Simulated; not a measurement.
# C₃H₇NOSi: single points with varied inputs

How do the results and run time of C₃H₇NOSi respond when the settings are drawn wide?

Method: the settings change from run to run; program: unnamed code, Gaussian basis.

### Step 1. The geometry

The structure was relaxed beforehand with PBE0-D4 in a triple-zeta def2 set.

SMILES `C[SiH2]C1N=CO1`, 13 atoms, charge 0, spin multiplicity 1.

Atoms are counted from 1 here; the program's logs count them from 0.

Bond lengths: C1–Si2 1.864 Å, C1–H7 1.092 Å, C1–H8 1.092 Å, C1–H9 1.092 Å, Si2–C3 1.899 Å, Si2–H10 1.485 Å, Si2–H11 1.488 Å, C3–N4 1.464 Å, C3–O6 1.479 Å, C3–H12 1.094 Å, N4–C5 1.280 Å, C5–O6 1.351 Å, C5–H13 1.085 Å. Angles: Si2–C1–H7 110.8°, Si2–C1–H8 110.0°, Si2–C1–H9 111.2°, H7–C1–H8 108.5°, H7–C1–H9 108.0°, H8–C1–H9 108.4°, C1–Si2–C3 108.8°, C1–Si2–H10 112.2°, C1–Si2–H11 111.5°, C3–Si2–H10 106.3°, C3–Si2–H11 108.3°, H10–Si2–H11 109.6°, Si2–C3–N4 113.6°, Si2–C3–O6 112.1°, Si2–C3–H12 115.3°, N4–C3–O6 89.8°, N4–C3–H12 113.6°, O6–C3–H12 109.7° and more.

### Step 2. rPW86-PBE/6-31G*

in.yaml reads:

```yaml
crystal:
  periodic: [false, false, false]
  atoms:
    - {symbol: C, position_ang: [-0.927828, -1.872815, 0.279749]}
    - {symbol: Si, position_ang: [0.585806, -0.844160, -0.074964]}
    - {symbol: C, position_ang: [0.257322, 0.939885, 0.486665]}
    - {symbol: N, position_ang: [-0.759024, 1.627150, -0.312329]}
    - {symbol: C, position_ang: [0.217346, 2.360397, -0.695577]}
    - {symbol: O, position_ang: [1.282205, 1.879290, -0.016852]}
    - {symbol: H, position_ang: [-0.797167, -2.893946, -0.085312]}
    - {symbol: H, position_ang: [-1.798965, -1.437711, -0.214600]}
    - {symbol: H, position_ang: [-1.129535, -1.921520, 1.352240]}
    - {symbol: H, position_ang: [0.889091, -0.774570, -1.526890]}
    - {symbol: H, position_ang: [1.775701, -1.354159, 0.659108]}
    - {symbol: H, position_ang: [0.131334, 1.075592, 1.564429]}
    - {symbol: H, position_ang: [0.294216, 3.181668, -1.400970]}
basis:
  gaussian: {orbitals: "6-31G*"}
hamiltonian: {xc: {name: rPW86-PBE}}
output: {forces: true}
```

Launch:

```
$ dft run in.yaml --threads 4 --pin off --events-out ev --progress --plain --max-ram 10444MiB
```

The program printed (excerpt; [...] marks lines left out):

```text
Functional definition: rPW86-PBE
  name "rPW86-PBE"
  cite "Murray, Lee & Langreth, J. Chem. Theory Comput. 5, 2754 (2009) doi:10.1021/ct900365q"
  cite "Perdew, Burke & Ernzerhof, Phys. Rev. Lett. 77, 3865 (1996) doi:10.1103/PhysRevLett.77.3865"
  parent pbe
[...]
1322 factors; their error is unknown
[...]
mean field -14659.88946481 eV, -538.7410010017 hartree, gradient 3.1e-5 eV, S^2 0.000000; 0 other end points of the search recorded, 0 dependent functions left out
[...]
reference -14659.88956044 eV, -538.7410045160 hartree; 27, 27 occupied and 81, 81 virtual orbitals, 1322 factors
Total energy: -14659.88956044 eV, -538.7410045160 hartree
Atom 0 at    -0.927828    -1.872815     0.279749 Å, force    -0.115548    -0.126186     0.018008 eV/Å
Atom 1 at     0.585806    -0.844160    -0.074964 Å, force     0.221543    -0.000063    -0.086428 eV/Å
Atom 2 at     0.257322     0.939885     0.486665 Å, force    -0.213408    -0.464897     0.417347 eV/Å
Atom 3 at    -0.759024     1.627150    -0.312329 Å, force    -1.688220    -0.520213     0.056951 eV/Å
Atom 4 at     0.217346     2.360397    -0.695577 Å, force     0.122206     0.926684    -0.769255 eV/Å
Atom 5 at     1.282205     1.879290    -0.016852 Å, force     1.706395     0.218444     0.304974 eV/Å
Atom 6 at    -0.797167    -2.893946    -0.085312 Å, force     0.001179    -0.275077    -0.084878 eV/Å
Atom 7 at    -1.798965    -1.437711    -0.214600 Å, force    -0.231871     0.088032    -0.112861 eV/Å
Atom 8 at    -1.129535    -1.921520     1.352240 Å, force    -0.075953    -0.028305     0.271643 eV/Å
Atom 9 at     0.889091    -0.774570    -1.526890 Å, force     0.057137     0.000220    -0.191574 eV/Å
Atom 10 at     1.775701    -1.354159     0.659108 Å, force     0.185859    -0.080461     0.082954 eV/Å
Atom 11 at     0.131334     1.075592     1.564429 Å, force    -0.019066     0.038058     0.279261 eV/Å
Atom 12 at     0.294216     3.181668    -1.400970 Å, force     0.049746     0.223764    -0.186143 eV/Å
Dipole moment:     0.030413    -0.145745     0.093235 e Å
```

Wall time 6.5 s (4 threads, shared host).

Largest force 1.767 eV/Å, dipole 0.84 D.

### Step 3. BHLYP/aug-cc-pVTZ

This run has density fitting with cc-pVTZ-jkfit, D3(BJ) dispersion.

Changes to in.yaml since step 2:

```diff
@@ -17,4 +17,4 @@
 basis:
-  gaussian: {orbitals: "6-31G*"}
-hamiltonian: {xc: {name: rPW86-PBE}}
+  gaussian: {orbitals: aug-cc-pVTZ, fitting: {mean_field: cc-pVTZ-jkfit}}
+hamiltonian: {xc: {name: BHLYP}, dispersion: d3bj}
 output: {forces: true}
```

Same command.

The program printed (excerpt; [...] marks lines left out):

```text
Functional definition: BHLYP
  name "BHLYP"
  cite "Becke, J. Chem. Phys. 98, 1372 (1993) doi:10.1063/1.464304"
  cite "Becke, Phys. Rev. A 38, 3098 (1988) doi:10.1103/PhysRevA.38.3098"
  cite "Lee, Yang & Parr, Phys. Rev. B 37, 785 (1988) doi:10.1103/PhysRevB.37.785"
[...]
726 factors; integrals over basis functions are off by at most 7.3e-1 eV
[...]
mean field -14637.05985012 eV, -537.9020281365 hartree, gradient 6.7e-5 eV, S^2 0.000000; 0 other end points of the search recorded, 0 dependent functions left out
[...]
reference -14637.06007990 eV, -537.9020365805 hartree; 27, 27 occupied and 414, 414 virtual orbitals, 726 factors
Total energy: -14637.45483161 eV, -537.9165434386 hartree
Atom 0 at    -0.927828    -1.872815     0.279749 Å, force    -0.224745    -0.149982     0.039385 eV/Å
Atom 1 at     0.585806    -0.844160    -0.074964 Å, force     0.199002    -0.013630    -0.065164 eV/Å
[...]
Atom 3 at    -0.759024     1.627150    -0.312329 Å, force     0.988382     0.530340    -0.178800 eV/Å
Atom 4 at     0.217346     2.360397    -0.695577 Å, force    -0.335663    -0.158951     0.064941 eV/Å
Atom 5 at     1.282205     1.879290    -0.016852 Å, force    -0.670215    -0.001477    -0.169251 eV/Å
Atom 6 at    -0.797167    -2.893946    -0.085312 Å, force    -0.047435     0.285738     0.106798 eV/Å
Atom 7 at    -1.798965    -1.437711    -0.214600 Å, force     0.242199    -0.135517     0.146287 eV/Å
Atom 8 at    -1.129535    -1.921520     1.352240 Å, force     0.050821     0.013400    -0.302081 eV/Å
Atom 9 at     0.889091    -0.774570    -1.526890 Å, force    -0.044852    -0.015045     0.213127 eV/Å
Atom 10 at     1.775701    -1.354159     0.659108 Å, force    -0.171978     0.069985    -0.106977 eV/Å
Atom 11 at     0.131334     1.075592     1.564429 Å, force     0.043123    -0.032773    -0.376101 eV/Å
Atom 12 at     0.294216     3.181668    -1.400970 Å, force    -0.044618    -0.296774     0.250742 eV/Å
Dipole moment:     0.043259    -0.135727     0.061847 e Å
```

Run time: 21 s. Hardware: 4 threads, shared host; peak memory 1.2 GiB.

Largest force 1.136 eV/Å, dipole 0.75 D.

### Step 4. SVWN5/aug-pcseg-2

Changes to in.yaml since step 3:

```diff
@@ -17,4 +17,4 @@
 basis:
-  gaussian: {orbitals: aug-cc-pVTZ, fitting: {mean_field: cc-pVTZ-jkfit}}
-hamiltonian: {xc: {name: BHLYP}, dispersion: d3bj}
+  gaussian: {orbitals: aug-pcseg-2}
+hamiltonian: {xc: {name: SVWN5}}
 output: {forces: true}
```

Same command.

The program printed (excerpt; [...] marks lines left out):

```text
Functional definition: SVWN5
  name "SVWN5"
  cite "Dirac, Proc. Camb. Phil. Soc. 26, 376 (1930) doi:10.1017/S0305004100016108"
  cite "Slater, Phys. Rev. 81, 385 (1951) doi:10.1103/PhysRev.81.385"
  cite "Vosko, Wilk & Nusair, Can. J. Phys. 58, 1200 (1980) doi:10.1139/p80-159"
[...]
1748 factors; their error is unknown
[...]
mean field -14553.72261647 eV, -534.8394412880 hartree, gradient 1.7e-5 eV, S^2 0.000000; 0 other end points of the search recorded, 0 dependent functions left out
[...]
reference -14553.72268882 eV, -534.8394439465 hartree; 27, 27 occupied and 414, 414 virtual orbitals, 1748 factors
Total energy: -14553.72268882 eV, -534.8394439465 hartree
Atom 0 at    -0.927828    -1.872815     0.279749 Å, force     0.384418     0.280100    -0.066310 eV/Å
Atom 1 at     0.585806    -0.844160    -0.074964 Å, force    -0.356638     0.064147     0.145152 eV/Å
[...]
Atom 3 at    -0.759024     1.627150    -0.312329 Å, force    -0.096341    -0.434801     0.261925 eV/Å
Atom 4 at     0.217346     2.360397    -0.695577 Å, force     0.205917     0.011114     0.043890 eV/Å
Atom 5 at     1.282205     1.879290    -0.016852 Å, force     0.037874    -0.089557     0.036581 eV/Å
Atom 6 at    -0.797167    -2.893946    -0.085312 Å, force     0.048947    -0.247523    -0.093616 eV/Å
Atom 7 at    -1.798965    -1.437711    -0.214600 Å, force    -0.214936     0.132334    -0.134415 eV/Å
Atom 8 at    -1.129535    -1.921520     1.352240 Å, force    -0.042783    -0.009892     0.266881 eV/Å
Atom 9 at     0.889091    -0.774570    -1.526890 Å, force     0.025135     0.051777    -0.155108 eV/Å
Atom 10 at     1.775701    -1.354159     0.659108 Å, force     0.117644    -0.034492     0.083645 eV/Å
Atom 11 at     0.131334     1.075592     1.564429 Å, force    -0.036548     0.029388     0.321300 eV/Å
Atom 12 at     0.294216     3.181668    -1.400970 Å, force     0.036960     0.259158    -0.213623 eV/Å
Dipole moment:     0.053781    -0.170061     0.090746 e Å
```

Run time: 14 s. Hardware: 4 threads, shared host; peak memory 0.93 GiB.

Largest force 0.517 eV/Å, dipole 0.96 D.

### Step 5. RPBE/def2-mTZVPP

This run has multiplicity 3, atoms shaken by 0.03 Å, D3(BJ) with three-body dispersion.

in.yaml reads:

```yaml
crystal:
  periodic: [false, false, false]
  atoms:
    - {symbol: C, position_ang: [-0.895572, -1.887849, 0.278746]}
    - {symbol: Si, position_ang: [0.545041, -0.852690, -0.053971]}
    - {symbol: C, position_ang: [0.271187, 0.934524, 0.494111]}
    - {symbol: N, position_ang: [-0.744773, 1.660598, -0.291427]}
    - {symbol: C, position_ang: [0.209858, 2.325609, -0.659246]}
    - {symbol: O, position_ang: [1.282315, 1.833214, 0.010246]}
    - {symbol: H, position_ang: [-0.843429, -2.842791, -0.055383]}
    - {symbol: H, position_ang: [-1.797197, -1.444677, -0.194951]}
    - {symbol: H, position_ang: [-1.139697, -1.957690, 1.366747]}
    - {symbol: H, position_ang: [0.881653, -0.752769, -1.461514]}
    - {symbol: H, position_ang: [1.724486, -1.304760, 0.641459]}
    - {symbol: H, position_ang: [0.129919, 1.044981, 1.578865]}
    - {symbol: H, position_ang: [0.280583, 3.116755, -1.371668]}
basis:
  gaussian: {orbitals: def2-mTZVPP}
magnetization: {spin_polarized: true, initial_magnetization: 2}
hamiltonian: {xc: {name: RPBE}, dispersion: d3bjatm}
output: {forces: true}
```

Same command.

The program printed (excerpt; [...] marks lines left out):

```text
Functional definition: RPBE
  name "RPBE"
  cite "Hammer, Hansen & Nørskov, Phys. Rev. B 59, 7413 (1999) doi:10.1103/PhysRevB.59.7413"
  cite "Perdew, Burke & Ernzerhof, Phys. Rev. Lett. 77, 3865 (1996) doi:10.1103/PhysRevLett.77.3865"
[...]
1507 factors; their error is unknown
[...]
mean field -14634.05198204 eV, -537.7914910232 hartree, gradient 2.6e-5 eV, S^2 2.005367; 6 other end points of the search recorded, 0 dependent functions left out
[...]
reference -14634.05202491 eV, -537.7914925987 hartree; 28, 26 occupied and 139, 141 virtual orbitals, 1507 factors
Total energy: -14635.58826554 eV, -537.8479484007 hartree
Atom 0 at    -0.895572    -1.887849     0.278746 Å, force    -2.189266     2.469975     1.857991 eV/Å
Atom 1 at     0.545041    -0.852690    -0.053971 Å, force     0.436747     0.325753    -0.257687 eV/Å
[...]
Atom 3 at    -0.744773     1.660598    -0.291427 Å, force   -11.315424    -9.190340     5.742097 eV/Å
Atom 4 at     0.209858     2.325609    -0.659246 Å, force    10.649620    10.537527    -6.906326 eV/Å
Atom 5 at     1.282315     1.833214     0.010246 Å, force     2.368589     0.831771     0.208760 eV/Å
Atom 6 at    -0.843429    -2.842791    -0.055383 Å, force     0.459677    -3.322925    -1.282690 eV/Å
Atom 7 at    -1.797197    -1.444677    -0.194951 Å, force     0.238308     0.011923     0.082356 eV/Å
Atom 8 at    -1.139697    -1.957690     1.366747 Å, force     0.229831     0.161265    -0.384242 eV/Å
Atom 9 at     0.881653    -0.752769    -1.461514 Å, force     0.093419     0.049256    -0.846088 eV/Å
Atom 10 at     1.724486    -1.304760     0.641459 Å, force     0.902090    -0.369108     0.570937 eV/Å
Atom 11 at     0.129919     1.044981     1.578865 Å, force    -0.160439    -0.030719     0.323285 eV/Å
Atom 12 at     0.280583     3.116755    -1.371668 Å, force     0.334995     0.487029    -0.500785 eV/Å
Dipole moment:    -0.036891    -0.376202     0.206549 e Å
```

Wall time 18 s (4 threads, shared host); peak memory 0.34 GiB.

Largest force 16.497 eV/Å, dipole 2.07 D, ⟨S²⟩ 2.005.

(Part 1 of 2 ends here.)
